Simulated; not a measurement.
**LaSb: single point**

The task, for LaSb: one run (single point).

Method: DFT PBEsol, spin-orbit coupling, plane waves, PAW.

## Step 1: The system as given

Symmetry: Fm-3m, No. 225, cubic system. Conventional cell: a = 6.490 Å, b = 6.490 Å, c = 6.490 Å, α = 90.00°, β = 90.00°, γ = 90.00°. La (site symmetry m-3m) is surrounded by 6 Sb at 3.25 Å. Sb (site symmetry m-3m) is surrounded by 6 La at 3.25 Å.

Coordinates:

```cif
data_structure
_symmetry_space_group_name_H-M 'Fm-3m'
_symmetry_Int_Tables_number 225
_cell_length_a 6.4900
_cell_length_b 6.4900
_cell_length_c 6.4900
_cell_angle_alpha 90.000
_cell_angle_beta 90.000
_cell_angle_gamma 90.000
_cell_volume 273.36
loop_
_atom_site_label
_atom_site_type_symbol
_atom_site_symmetry_multiplicity
_atom_site_Wyckoff_symbol
_atom_site_fract_x
_atom_site_fract_y
_atom_site_fract_z
_atom_site_occupancy
La1 La 4 a 0.00000 0.00000 0.00000 1
Sb1 Sb 4 b 0.50000 0.00000 0.00000 1
```

The structure rests on an entry of the Crystallography Open Database; cell or positions may have been set otherwise for this series.

## Step 2: Single point: LaSb

The input, input.yaml:

```yaml
crystal:
  lattice:
    - [0.0, 3.245, 3.245]
    - [3.245, 0.0, 3.245]
    - [3.245, 3.245, 0.0]
  atoms:
    - { symbol: La, position: [0.0, 0.0, 0.0] }
    - { symbol: Sb, position: [0.5, 0.5, 0.5] }
scf:
  occupations: { method: gaussian, width: 0.03 }
output:
  forces: true
  stress: true
  eigenstates: { nscf_kmesh: { grid: [48, 48, 48] } }
hamiltonian:
  xc: pbesol
kpoints:
  mp_grid: { grid: [16, 16, 16] }
magnetization:
  noncollinear: true
  spin_orbit: true
```

Command:

```
$ dft run input.yaml --threads 4 --pin off --max-ram 12288MiB --backend cpu --events-out ev --progress --plain --runs-dir out
```

What it wrote (excerpt; [...] marks lines left out):

```text
Warning: RAYON_NUM_THREADS=4 ignored (pool sized by the plan → 4); use --threads N
[...]
Pseudopotentials: kind: paw_fr
Pseudopotential: La, paw_fr, valence charge 11, recommended cutoff 420 eV (normal), La.paw#standard-fr
Pseudopotential: Sb, paw_fr, valence charge 15, recommended cutoff 420 eV (normal), Sb.paw#standard-fr
Functional definition: PBEsol
[...]
non-collinear run that drives no moment, with spin-orbit: no starting moment large enough to seed its density (crystal.atoms[].spin), no starting occupations that ask for one, no magnetisation constraint and no magnetic field, so the semilocal B_xc is pinned to zero
Crystal: 2 atoms, lattice volume = 68.340 Å³
Basis set: ecut = 420 eV, 1363 PW (Γ), exchange–correlation on 64×64×64 points (8 copies of the dense FFT grid, shifted against one another)
Bands: 34, of which v1, the nominal top of the filled ones, is band 26 counted from 1 (25 counted from 0)
Symmetry: 48 space group operations + 48 with time reversal
Magnetic group: BNS 225.117 (UNI 1619), of the structure as read, at distance tolerance 4.1e-5 Å
k-points: 145 of 4096
Projection manifold: j_resolved (fully-relativistic pseudo-atomic orbitals)
[...]
SCF iter   1: F=—  HF=-12579.810839 eV  |F-HF|=—  |Δ(HF+E_count)|=         —  Δρ=3.06e-2  dr2=1.10e0  dr2_m=0.00e0 (ungated)  ethr=3.10e-3  |M|=0.00e0 ∫|m|=0.00e0 μB  |m|>n=0.0e0 m-floor=0.0e0 τ_xc=0.0e0  β_m=0.30  ⟨swp⟩=5.5  Hψ=12539  notcnv=0
[...]
spin=Noncollinear: Kerker preconditioning applied to the charge; magnetization (m_x, m_y, m_z) channels mix plain (no charge-response kernel on spin).
[...]
SCF iter   8: F=-12579.450531 eV  HF=-12579.450531 eV  |F-HF|=8.32e-9  |Δ(HF+E_count)|=   1.79e-7  Δρ=4.98e-6  dr2=1.27e-8  dr2_m=0.00e0 (ungated)  ethr=3.85e-10  |M|=0.00e0 ∫|m|=0.00e0 μB  |m|>n=0.0e0 m-floor=0.0e0 τ_xc=0.0e0  ⟨swp⟩=16.3  Hψ=14897  notcnv=0
[...]
NSCF: frozen V_eff on 2769 k-points
SCF converged after 8 iterations
Magnetization: |M| = 0.0000 μB,  M = (+0.0000, +0.0000, +0.0000) μB
Absolute magnetization: 0.0000 μB (∫|m|)
  site 0: m = (+0.0000, +0.0000, +0.0000) μB, |m| = 0.0000 μB  (R = 1.34 Å)
  site 1: m = (+0.0000, +0.0000, +0.0000) μB, |m| = 0.0000 μB  (R = 1.34 Å)
Free energy (F): -12579.450531 eV
[...]
E sigma→0 (E₀):  -12579.450398 eV
Entropy (-TS):   -0.000267 eV (-0.134 meV/atom)
Fermi energy:    9.589351 eV
[...]
--- Forces (eV/Å), atoms counted from 1 ---
  atom   1  La    -0.00000000     0.00000000     0.00000000
  atom   2  Sb     0.00000000    -0.00000000    -0.00000000
[...]
--- Stress (GPa, compression-positive) ---
       -1.042911      -0.000000      -0.000000
       -0.000000      -1.042911       0.000000
       -0.000000      -0.000000      -1.042911
  P = ⅓ Tr σ = -1.0429 GPa (-10.429 kbar)
--- Band table (eV; the first three rows and the last of 145) ---
[...]
```

It took 3.7 min on 4 threads of Intel Xeon 6975P-C (Granite Rapids), shared host; peak memory 5.1 GiB.

## Step 3: The runs side by side

| step | volume (Å³/atom) | pressure (GPa) | energy (eV) | gap on the mesh (eV) | time |
| --- | --- | --- | --- | --- | --- |
| 2 | 34.17 | -1.0 | -12579.450 | 0.00 | 3.7 min |

What this shows: The values hold for the settings typed; their convergence was not tested in this session.
